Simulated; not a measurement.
# H₂ on a Al(111) slab cut from the Fm-3m phase: a line through an energy map, part 3 of 4

How does the energy of H₂ on a Al(111) slab cut from the Fm-3m phase (12 atoms of substrate and one adsorbate in a 2 × 2 cell) vary with height of the H2 axis above the plane of Al9, at distance H13-H14 = 0.919 Å?

DFT PBE, scalar-relativistic, plane waves, PAW.

### 8 Point (0.919 Å, 2.05 Å)

Input file input.yaml:

```yaml
crystal:
  lattice:
    - [5.7143028096, 0.0, 0.0]
    - [-2.8571514048, 4.948731398, 0.0]
    - [0.0, 0.0, 22.6016424636]
  atoms:
    - { symbol: Al, position: [0.3333333333, 0.1666666667, 0.1769782885] }
    - { symbol: Al, position: [0.3333333333, 0.6666666667, 0.1769782885] }
    - { symbol: Al, position: [0.8333333333, 0.1666666667, 0.1769782885] }
    - { symbol: Al, position: [0.8333333333, 0.6666666667, 0.1769782885] }
    - { symbol: Al, position: [0.1666666667, 0.3333333333, 0.2787817904] }
    - { symbol: Al, position: [0.1666666667, 0.8333333333, 0.2787817904] }
    - { symbol: Al, position: [0.6666666667, 0.3333333333, 0.2787817904] }
    - { symbol: Al, position: [0.6666666667, 0.8333333333, 0.2787817904] }
    - { symbol: Al, position: [0.0, 0.0, 0.3805759903] }
    - { symbol: Al, position: [0.0, 0.5, 0.3805759903] }
    - { symbol: Al, position: [0.5, 0.0, 0.3805759903] }
    - { symbol: Al, position: [0.5, 0.5, 0.3805759903] }
    - { symbol: H, position: [0.2035739604, 0.4071479207, 0.4712773632] }
    - { symbol: H, position: [0.2964260396, 0.5928520793, 0.4712773632] }
basis:
  ecutwfc: 420
kpoints:
  mp_grid: { grid: [6, 6, 1] }
hamiltonian:
  xc: pbe
scf:
  occupations: { method: gaussian, width: 0.1 }
output:
  forces: true
  eigenvalues: true
efield:
  axis: 3
  dipole_correction: true
  ramp_width: 0.04
```

Launch:

```bash
> dft run input.yaml --threads 4 --pin off --max-ram 12288MiB --backend cpu --events-out ev --progress --plain --runs-dir out
```

The program printed:

```text
Warning: RAYON_NUM_THREADS=4 ignored (pool sized by the plan → 4); use --threads N
Engine: dft, aarch64-unknown-linux-gnu
Pseudopotentials: kind: paw
Pseudopotential: Al, paw, valence charge 3, recommended cutoff 420 eV (normal), Al.paw
Pseudopotential: H, paw, valence charge 1, recommended cutoff 420 eV (normal), H.paw
Functional definition: PBE
  parameter kappa = 0.804
  parameter beta = 0.06672455060314922
  exchange = pbe_x(kappa = kappa, mu = beta*pi^2/3)
  correlation = pbe_c(beta = beta)
Crystal: 14 atoms, lattice volume = 639.142 Å³
Basis set: ecut = 420 eV, 12591 PW (Γ), exchange–correlation on 80×80×320 points (8 copies of the dense FFT grid, shifted against one another)
Bands: 33, of which v1, the nominal top of the filled ones, is band 19 counted from 1 (18 counted from 0)
Symmetry: 2 space group operations
Space group: Cm (ITA 8), of the structure as read, at distance tolerance 8.6e-5 Å
k-points: 13 of 36 (time reversal used)
Non-local potential: Al, projectors of the file, l = 0: 2, l = 1: 2, l = 2: 1
Non-local potential: H, projectors of the file, l = 0: 2, l = 1: 1
PAW form: soft (Blöchl's): semilocal exchange-correlation on the pseudo side does not see the compensation charge
PAW one-centre angular grid: Al, 110 points (default); XC on 64 Gauss nodes
PAW one-centre angular grid: H, 110 points (default); XC on 64 Gauss nodes
Initial density: superposition of atomic densities (neutral atoms: chi_scale 0, normalization atom), corrected by the library's trained network
Initial wavefunctions: pseudopotential atomic-orbital guess
Functional: x = pbe(κ = 0.804, μ = 0.2195149727645171), c = pbe(β = 0.06672455060314922)
SCF iter   1: F=—  HF=-6478.271890 eV  |F-HF|=—  |Δ(HF+E_count)|=         —  Δρ=1.80e-3  dr2=2.08e-1  ethr=1.77e-3  p=0.017 e·Å  D=4.84e-3 V/Å  ΔV_dip=-0.11 eV  dr2_dipole=1.16e-2  V_vac-E_F(+/−)=3.97/4.08 eV  ⟨swp⟩=13.9  Hψ=3127  notcnv=0  defer=3
efield: sawtooth ramp at fractional position 0.8041 (placed from the atoms, in the widest stretch of the axis that holds none; the zero of the levels goes with the place), width 0.0400; the density the first Hamiltonian is built on has a dipole p = 0.017 e·Å; the dipole correction subtracts the counter field D = 4.84e-3 V/Å, which shifts the + side's vacuum level by -0.11 eV against the − side's; the planar-averaged density in the ramp window peaks in size at 7.3e-6 e/Å³
preconditioner: auto → LDOS  [metal: Δε(μ)=0.009 eV  Ē_g=6.501 eV  σ=0.100 eV  W_gap=0.05  n_scr=66 (ndim 8)  ℏωp=9.1 eV  f_vac=0.551  D(μ)=7.08/eV (n_scr^D=40)  β→1.0]
SCF iter   2: F=—  HF=-6478.248922 eV  |F-HF|=—  |Δ(HF+E_count)|=   2.30e-2  Δρ=7.59e-4  dr2=9.61e-3  ethr=5.48e-4  p=0.012 e·Å  D=3.46e-3 V/Å  ΔV_dip=-0.08 eV  dr2_dipole=2.04e-5  V_vac-E_F(+/−)=3.96/4.04 eV  ⟨swp⟩=1.8  Hψ=551  notcnv=0  defer=39
SCF iter   3: F=—  HF=-6478.249122 eV  |F-HF|=—  |Δ(HF+E_count)|=   1.99e-4  Δρ=3.15e-4  dr2=4.84e-3  ethr=2.53e-5  p=0.014 e·Å  D=3.85e-3 V/Å  ΔV_dip=-0.09 eV  dr2_dipole=4.68e-4  V_vac-E_F(+/−)=3.93/4.02 eV  ⟨swp⟩=2.0  Hψ=588  notcnv=0  defer=39
SCF iter   4: F=—  HF=-6478.248874 eV  |F-HF|=—  |Δ(HF+E_count)|=   2.47e-4  Δρ=8.39e-5  dr2=1.47e-4  ethr=1.27e-5  p=0.015 e·Å  D=4.11e-3 V/Å  ΔV_dip=-0.09 eV  dr2_dipole=2.08e-8  V_vac-E_F(+/−)=3.92/4.01 eV  ⟨swp⟩=2.7  Hψ=581  notcnv=0  defer=39
SCF iter   5: F=—  HF=-6478.248862 eV  |F-HF|=—  |Δ(HF+E_count)|=   1.22e-5  Δρ=2.31e-5  dr2=2.46e-5  ethr=3.87e-7  p=0.015 e·Å  D=4.11e-3 V/Å  ΔV_dip=-0.09 eV  dr2_dipole=4.54e-6  V_vac-E_F(+/−)=3.92/4.01 eV  ⟨swp⟩=2.4  Hψ=650  notcnv=0  defer=39
SCF iter   6: F=—  HF=-6478.248835 eV  |F-HF|=—  |Δ(HF+E_count)|=   2.76e-5  Δρ=9.06e-6  dr2=3.83e-6  ethr=6.47e-8  p=0.015 e·Å  D=4.15e-3 V/Å  ΔV_dip=-0.09 eV  dr2_dipole=6.20e-7  V_vac-E_F(+/−)=3.92/4.01 eV  ⟨swp⟩=1.1  Hψ=398  notcnv=0  defer=41
SCF iter   7: F=—  HF=-6478.248835 eV  |F-HF|=—  |Δ(HF+E_count)|=   9.46e-7  Δρ=1.80e-6  dr2=1.28e-7  ethr=1.01e-8  p=0.015 e·Å  D=4.17e-3 V/Å  ΔV_dip=-0.09 eV  dr2_dipole=3.35e-8  V_vac-E_F(+/−)=3.92/4.01 eV  ⟨swp⟩=2.1  Hψ=549  notcnv=0  defer=41
SCF iter   8: F=-6478.248836 eV  HF=-6478.248836 eV  |F-HF|=1.37e-8  |Δ(HF+E_count)|=   5.02e-8  Δρ=4.37e-7  dr2=6.22e-9  ethr=2.63e-10  p=0.015 e·Å  D=4.16e-3 V/Å  ΔV_dip=-0.09 eV  dr2_dipole=8.03e-10  V_vac-E_F(+/−)=3.92/4.01 eV  ⟨swp⟩=21.2  Hψ=2719  notcnv=0
SCF 1 converged in 8 iterations: F = -6478.248836 eV  dr2 = 6.22e-9
SCF converged after 8 iterations
Free energy (F): -6478.248836 eV
Harris-Foulkes:  -6478.248836 eV  (|F-HF|=1.37e-8)
Internal energy: -6478.211444 eV  (E = F + TS)
E sigma→0 (E₀):  -6478.230140 eV
Entropy (-TS):   -0.037392 eV (-2.671 meV/atom)
Fermi energy:    -0.170621 eV
Dipole field:    D = 0.004143 V/Å  (p = 0.014634 e·Å, saw-weighted, corrected)
Work function:   Φ+ = 3.9160 eV   Φ− = 4.0096 eV
Levels:          The Fermi level and band energies are counted from a zero that moves with the ramp; work functions are not
--- Per-component energies (eV) ---
  E_band       = -165.964011
  E_kinetic    = 286.161462
  E_local      = -7779.290806  (includes V_loc(G=0)·N_el)
  E_nonlocal   = 128.866420
  E_hartree    = 3801.320563
  E_xc         = -486.541620
  E_vxc        = -359.536260  (∫ρ·V_xc dr)
  E_paw        = -5608.718788  (= ΣΔE_a)
  E_vpaw       = -44.931927  (= ΣTr[D̂ρ^β])
  E_aug_tail   = -0.002282  (compensation charges beyond the density's cutoff)
  E_efield     = 0.000030  (sawtooth field / dipole correction)
  E_vefield    = 0.125381  (∫n·V_field dr)
  E_ewald      = 3179.993578
  E_smearing   = -0.037392  (= −TS)
  E_closure    = 0.000000  (closes the sum)
  Σ components = -6478.248836   (vs F -6478.248836, Δ=0.00e0)
--- Forces (eV/Å), atoms counted from 1 ---
  atom   1  Al     0.04318300    -0.01984104    -0.05036090
  atom   2  Al     0.00000000    -0.01502207    -0.05856910
  atom   3  Al    -0.04318300    -0.01984104    -0.05036090
  atom   4  Al     0.00000000     0.04605790    -0.06457242
  atom   5  Al     0.00000000     0.05168850    -0.04084581
  atom   6  Al    -0.02925070    -0.00994377    -0.02908705
  atom   7  Al     0.00000000     0.07171023     0.02006396
  atom   8  Al     0.02925070    -0.00994377    -0.02908705
  atom   9  Al     0.00000000     0.03441399     0.04571850
  atom  10  Al    -0.11892301     0.00967136    -0.22152559
  atom  11  Al     0.00000000    -0.05743873     0.01704506
  atom  12  Al     0.11892301     0.00967136    -0.22152559
  atom  13  H      0.00000000     2.66339521     0.38272421
  atom  14  H      0.00000000    -2.75457583     0.30039832
  max |Σ_I F_I| component: 1.56e-5 eV/Å
--- Band table (eV; the first three rows and the last of 13) ---
  k-point 0: bands = ["-10.7314", "-9.1428", "-7.4412", "-5.8268", "-4.8435", "-4.8423", "-4.8398", "-4.8119", "-4.8094", "-4.7660", "-3.4555", "-3.4357", "-3.4164", "-2.9961", "-2.9076", "-2.8872", "-2.6884", "-0.6699", "-0.6185", "-0.5349", "-0.3319", "-0.3311", "-0.2725", "0.7731", "1.9150", "2.2777", "2.3957", "2.4343", "2.4568", "2.4752", "3.3840", "3.4835", "4.3752"]
  k-point 1: bands = ["-10.5647", "-8.9856", "-7.4081", "-6.5814", "-5.7816", "-5.6258", "-5.5485", "-4.8921", "-4.0004", "-3.9410", "-3.7232", "-3.7149", "-2.9107", "-2.7458", "-2.1519", "-2.0777", "-1.9860", "-1.2071", "-1.1442", "-0.9595", "0.4391", "0.5721", "0.5903", "1.0118", "1.4987", "1.6228", "1.8234", "3.1015", "3.1558", "3.3756", "3.6128", "3.7699", "3.7980"]
  k-point 2: bands = ["-10.0662", "-8.5363", "-8.0880", "-7.2990", "-6.3100", "-6.1090", "-6.0787", "-5.3367", "-4.4640", "-4.3695", "-3.6427", "-2.4625", "-2.4193", "-2.2912", "-1.7069", "-1.5680", "-0.7902", "-0.5659", "-0.5602", "-0.2167", "0.9072", "0.9602", "1.2178", "1.3411", "1.4943", "1.6625", "2.0823", "2.1754", "2.6854", "3.2252", "3.2508", "3.6780", "3.8046"]
  k-point 12: bands = ["-9.5712", "-8.5967", "-8.1162", "-7.6075", "-7.2692", "-6.6347", "-5.8286", "-4.9420", "-4.6577", "-4.0497", "-3.1936", "-3.0347", "-2.7812", "-1.9284", "-1.2138", "-1.0779", "-0.9561", "-0.3439", "-0.1261", "0.2083", "0.9057", "0.9744", "1.5566", "1.6621", "1.7353", "1.9039", "2.3353", "2.4799", "2.8727", "3.2503", "3.5108", "3.7023", "3.8123"]
```

Wall time 4.8 s (4 threads of Arm Neoverse V2, shared host); peak memory 0.92 GiB.

Read from this run: work function 3.92 eV (top face), 4.01 eV (bottom face); dipole along +c 0.015 e·Å per cell.

### 9 A run with other settings

Changes to input.yaml since step 8:

```diff
@@ -6,3 +6,3 @@
   atoms:
-    - { symbol: Al, position: [0.3333333333, 0.1666666667, 0.1769782885] }
+    - { symbol: Xx, position: [0.3333333333, 0.1666666667, 0.1769782885] }
     - { symbol: Al, position: [0.3333333333, 0.6666666667, 0.1769782885] }
@@ -28,2 +28,3 @@
   occupations: { method: gaussian, width: 0.1 }
+  max_iter: 75
 output:
```

Launch:

```bash
> dft run input.yaml --threads 4 --pin off --max-ram 12288MiB --backend cpu --events-out ev --progress --plain --runs-dir out
```

The program printed:

```text
Error: YAML parse error: error: line 7 column 17: `Xx` is not an element symbol (H … Og, case-exact)
 --> <input>:7:17
  |
5 |     - [0.0, 0.0, 22.6016424636]
6 |   atoms:
7 |     - { symbol: Xx, position: [0.3333333333, 0.1666666667, 0.1769782885] }
  |                 ^ `Xx` is not an element symbol (H … Og, case-exact)
8 |     - { symbol: Al, position: [0.3333333333, 0.6666666667, 0.1769782885] }
9 |     - { symbol: Al, position: [0.8333333333, 0.1666666667, 0.1769782885] }
  |
```

It took 0.02 s on 4 threads of Arm Neoverse V2, shared host; peak memory 0.02 GiB.

### 10 Reading the log

The program refused the input before any cycle. The line that matters: «line 7 column 17: `Xx` is not an element symbol (H … Og, case-exact)»

One of the atoms is labelled with something that isn't a chemical symbol in the accepted spelling.

What to do: write the element's symbol correctly.

### 11 Grid point (0.919 Å, 2.60 Å)

Changes to input.yaml since step 8:

```diff
@@ -18,4 +18,4 @@
     - { symbol: Al, position: [0.5, 0.5, 0.3805759903] }
-    - { symbol: H, position: [0.2035739604, 0.4071479207, 0.4712773632] }
-    - { symbol: H, position: [0.2964260396, 0.5928520793, 0.4712773632] }
+    - { symbol: H, position: [0.2035739604, 0.4071479207, 0.4956118778] }
+    - { symbol: H, position: [0.2964260396, 0.5928520793, 0.4956118778] }
 basis:
```

Launch:

```bash
> dft run input.yaml --threads 4 --pin off --max-ram 12288MiB --backend cpu --events-out ev --progress --plain --runs-dir out
```

The program printed:

```text
Warning: RAYON_NUM_THREADS=4 ignored (pool sized by the plan → 4); use --threads N
[... 9 set-up lines as earlier in the session ...]
Crystal: 14 atoms, lattice volume = 639.142 Å³
Basis set: ecut = 420 eV, 12591 PW (Γ), exchange–correlation on 80×80×320 points (8 copies of the dense FFT grid, shifted against one another)
Bands: 33, of which v1, the nominal top of the filled ones, is band 19 counted from 1 (18 counted from 0)
[... 2 set-up lines as earlier in the session ...]
k-points: 13 of 36 (time reversal used)
[... 8 set-up lines as earlier in the session ...]
SCF iter   1: F=—  HF=-6478.557973 eV  |F-HF|=—  |Δ(HF+E_count)|=         —  Δρ=1.97e-3  dr2=3.10e-1  ethr=1.77e-3  p=-0.038 e·Å  D=-1.09e-2 V/Å  ΔV_dip=0.25 eV  dr2_dipole=1.44e-2  V_vac-E_F(+/−)=4.27/4.03 eV  ⟨swp⟩=13.5  Hψ=3004  notcnv=0  defer=3
efield: sawtooth ramp at fractional position 0.8163 (placed from the atoms, in the widest stretch of the axis that holds none; the zero of the levels goes with the place), width 0.0400; the density the first Hamiltonian is built on has a dipole p = -0.038 e·Å; the dipole correction subtracts the counter field D = -1.09e-2 V/Å, which shifts the + side's vacuum level by +0.25 eV against the − side's; the planar-averaged density in the ramp window peaks in size at 7.9e-6 e/Å³
preconditioner: auto → LDOS  [metal: Δε(μ)=0.062 eV  Ē_g=6.476 eV  σ=0.100 eV  W_gap=0.32  n_scr=66 (ndim 8)  ℏωp=9.1 eV  f_vac=0.541  D(μ)=5.83/eV (n_scr^D=14)  β→1.0]
SCF iter   2: F=—  HF=-6478.512445 eV  |F-HF|=—  |Δ(HF+E_count)|=   4.55e-2  Δρ=9.85e-4  dr2=1.39e-2  ethr=8.16e-4  p=0.015 e·Å  D=4.19e-3 V/Å  ΔV_dip=-0.09 eV  dr2_dipole=9.21e-4  V_vac-E_F(+/−)=3.86/3.95 eV  ⟨swp⟩=3.0  Hψ=680  notcnv=0  defer=62
SCF iter   3: F=—  HF=-6478.512544 eV  |F-HF|=—  |Δ(HF+E_count)|=   9.85e-5  Δρ=2.39e-4  dr2=2.98e-3  ethr=3.65e-5  p=0.007 e·Å  D=1.86e-3 V/Å  ΔV_dip=-0.04 eV  dr2_dipole=1.12e-4  V_vac-E_F(+/−)=3.93/3.97 eV  ⟨swp⟩=2.2  Hψ=637  notcnv=0  defer=62
SCF iter   4: F=—  HF=-6478.512424 eV  |F-HF|=—  |Δ(HF+E_count)|=   1.20e-4  Δρ=6.64e-5  dr2=1.12e-4  ethr=7.84e-6  p=0.006 e·Å  D=1.77e-3 V/Å  ΔV_dip=-0.04 eV  dr2_dipole=1.73e-6  V_vac-E_F(+/−)=3.91/3.95 eV  ⟨swp⟩=2.2  Hψ=515  notcnv=0  defer=62
SCF iter   5: F=—  HF=-6478.512415 eV  |F-HF|=—  |Δ(HF+E_count)|=   8.41e-6  Δρ=2.33e-5  dr2=2.61e-5  ethr=2.96e-7  p=0.006 e·Å  D=1.77e-3 V/Å  ΔV_dip=-0.04 eV  dr2_dipole=3.66e-6  V_vac-E_F(+/−)=3.91/3.95 eV  ⟨swp⟩=2.1  Hψ=613  notcnv=0  defer=62
SCF iter   6: F=—  HF=-6478.512391 eV  |F-HF|=—  |Δ(HF+E_count)|=   2.44e-5  Δρ=8.05e-6  dr2=3.45e-6  ethr=6.86e-8  p=0.006 e·Å  D=1.80e-3 V/Å  ΔV_dip=-0.04 eV  dr2_dipole=4.97e-7  V_vac-E_F(+/−)=3.91/3.95 eV  ⟨swp⟩=1.4  Hψ=479  notcnv=0  defer=57
SCF iter   7: F=—  HF=-6478.512392 eV  |F-HF|=—  |Δ(HF+E_count)|=   7.80e-7  Δρ=1.59e-6  dr2=1.25e-7  ethr=9.08e-9  p=0.006 e·Å  D=1.81e-3 V/Å  ΔV_dip=-0.04 eV  dr2_dipole=3.19e-8  V_vac-E_F(+/−)=3.91/3.95 eV  ⟨swp⟩=2.3  Hψ=531  notcnv=0  defer=57
SCF iter   8: F=-6478.512392 eV  HF=-6478.512392 eV  |F-HF|=4.65e-9  |Δ(HF+E_count)|=   7.13e-8  Δρ=4.25e-7  dr2=8.70e-9  ethr=2.63e-10  p=0.006 e·Å  D=1.81e-3 V/Å  ΔV_dip=-0.04 eV  dr2_dipole=1.66e-9  V_vac-E_F(+/−)=3.91/3.95 eV  ⟨swp⟩=26.3  Hψ=2835  notcnv=0
SCF 1 converged in 8 iterations: F = -6478.512392 eV  dr2 = 8.70e-9
SCF converged after 8 iterations
Free energy (F): -6478.512392 eV
Harris-Foulkes:  -6478.512392 eV  (|F-HF|=4.65e-9)
Internal energy: -6478.478818 eV  (E = F + TS)
E sigma→0 (E₀):  -6478.495605 eV
Entropy (-TS):   -0.033574 eV (-2.398 meV/atom)
Fermi energy:    -0.149805 eV
Dipole field:    D = 0.001775 V/Å  (p = 0.006270 e·Å, saw-weighted, corrected)
Work function:   Φ+ = 3.9129 eV   Φ− = 3.9530 eV
Levels:          The Fermi level and band energies are counted from a zero that moves with the ramp; work functions are not
--- Per-component energies (eV) ---
  E_band       = -164.565571
  E_kinetic    = 285.079735
  E_local      = -7631.401687  (includes V_loc(G=0)·N_el)
  E_nonlocal   = 128.795388
  E_hartree    = 3728.315388
  E_xc         = -486.013582
  E_vxc        = -358.808486  (∫ρ·V_xc dr)
  E_paw        = -5608.721762  (= ΣΔE_a)
  E_vpaw       = -44.930539  (= ΣTr[D̂ρ^β])
  E_aug_tail   = -0.002276  (compensation charges beyond the density's cutoff)
  E_efield     = 0.000006  (sawtooth field / dipole correction)
  E_vefield    = 0.070305  (∫n·V_field dr)
  E_ewald      = 3105.469973
  E_smearing   = -0.033574  (= −TS)
  E_closure    = 0.000000  (closes the sum)
  Σ components = -6478.512392   (vs F -6478.512392, Δ=0.00e0)
--- Forces (eV/Å), atoms counted from 1 ---
  atom   1  Al     0.00240101     0.00226279    -0.01114778
  atom   2  Al     0.00000000    -0.01553271    -0.02088729
  atom   3  Al    -0.00240101     0.00226279    -0.01114778
  atom   4  Al     0.00000000     0.00922449    -0.01550328
  atom   5  Al     0.00000000     0.02706436    -0.03629929
  atom   6  Al    -0.00230159    -0.01503459    -0.01327600
  atom   7  Al     0.00000000     0.03085128     0.01369113
  atom   8  Al     0.00230159    -0.01503459    -0.01327600
  atom   9  Al     0.00000000     0.01011090     0.01324782
  atom  10  Al    -0.01766893     0.00942417    -0.09503254
  atom  11  Al     0.00000000    -0.02939559     0.00636199
  atom  12  Al     0.01766893     0.00942417    -0.09503254
  atom  13  H      0.00000000     3.29340993     0.15038973
  atom  14  H      0.00000000    -3.31903406     0.12794357
  max |Σ_I F_I| component: 3.17e-5 eV/Å
--- Band table (eV; the first three rows and the last of 13) ---
  k-point 0: bands = ["-10.7059", "-9.0207", "-6.7418", "-5.8868", "-4.8329", "-4.8296", "-4.8276", "-4.7998", "-4.7993", "-4.7859", "-3.4251", "-3.4223", "-3.4118", "-3.0457", "-2.8802", "-2.8773", "-2.8540", "-0.5569", "-0.5502", "-0.5282", "-0.3106", "-0.3042", "-0.2877", "0.5857", "2.1909", "2.3851", "2.4196", "2.4511", "2.4782", "2.4905", "3.1922", "3.4698", "4.2623"]
  k-point 1: bands = ["-10.5387", "-8.8556", "-6.6917", "-6.5571", "-5.8152", "-5.6142", "-5.5920", "-4.9064", "-3.9812", "-3.9619", "-3.7123", "-3.7106", "-2.9109", "-2.8629", "-2.1247", "-2.0592", "-2.0449", "-1.1533", "-1.1344", "-0.9730", "0.5730", "0.6242", "0.6263", "0.8269", "1.5897", "1.6785", "1.7238", "3.0550", "3.3192", "3.4408", "3.5350", "3.8059", "3.8132"]
  k-point 2: bands = ["-10.0385", "-8.3627", "-8.0562", "-6.6115", "-6.2748", "-6.0973", "-6.0757", "-5.4488", "-4.4438", "-4.4144", "-3.6749", "-2.4778", "-2.4074", "-2.3890", "-1.6730", "-1.6373", "-0.7861", "-0.5316", "-0.5316", "-0.2273", "0.9715", "1.0208", "1.1474", "1.3069", "1.5273", "1.5706", "2.1803", "2.2106", "2.6105", "3.2719", "3.2868", "3.5581", "3.8448"]
  k-point 12: bands = ["-9.5402", "-8.5493", "-7.8751", "-7.5659", "-6.9276", "-6.3799", "-5.8369", "-5.0344", "-4.6505", "-4.1252", "-3.2065", "-3.0380", "-2.7685", "-2.0169", "-1.1675", "-1.1275", "-0.9767", "-0.3331", "-0.1588", "0.2270", "0.9497", "0.9985", "1.4994", "1.7104", "1.7999", "1.9073", "2.2921", "2.5756", "2.8561", "3.2005", "3.5629", "3.6850", "3.7391"]
```

Run time: 5.2 s. Hardware: 4 threads of Arm Neoverse V2, shared host; peak memory 0.91 GiB.

This gives work function 3.91 eV (top face), 3.95 eV (bottom face); dipole along +c 0.006 e·Å per cell.

### 12 Grid point (0.919 Å, 3.00 Å)

Changes to input.yaml since step 11:

```diff
@@ -18,4 +18,4 @@
     - { symbol: Al, position: [0.5, 0.5, 0.3805759903] }
-    - { symbol: H, position: [0.2035739604, 0.4071479207, 0.4956118778] }
-    - { symbol: H, position: [0.2964260396, 0.5928520793, 0.4956118778] }
+    - { symbol: H, position: [0.2035739604, 0.4071479207, 0.5133097067] }
+    - { symbol: H, position: [0.2964260396, 0.5928520793, 0.5133097067] }
 basis:
```

Launch:

```bash
> dft run input.yaml --threads 4 --pin off --max-ram 12288MiB --backend cpu --events-out ev --progress --plain --runs-dir out
```

The program printed (excerpt; [...] marks lines left out):

```text
[...]
SCF converged after 7 iterations
Free energy (F): -6478.583218 eV
[...]
E sigma→0 (E₀):  -6478.567306 eV
Entropy (-TS):   -0.031823 eV (-2.273 meV/atom)
Fermi energy:    -0.143842 eV
Dipole field:    D = 0.000564 V/Å  (p = 0.001991 e·Å, saw-weighted, corrected)
Work function:   Φ+ = 3.9170 eV   Φ− = 3.9297 eV
[...]
  atom   2  Al     0.00000000    -0.00884899    -0.00719025
  atom   3  Al     0.00088032     0.00276336    -0.00176705
  atom   4  Al     0.00000000     0.00246637    -0.00380264
  atom   5  Al     0.00000000     0.01372740    -0.01918524
  atom   6  Al     0.00093416    -0.00915784    -0.00560074
  atom   7  Al     0.00000000     0.01423076     0.00713848
  atom   8  Al    -0.00093416    -0.00915784    -0.00560074
[...]
--- Band table (eV; the first three rows and the last of 13) ---
[...]
```

Run time: 5 s. Hardware: 4 threads of Arm Neoverse V2, shared host; peak memory 0.91 GiB.

From the log: work function 3.92 eV.

[end of part 3 of 4]
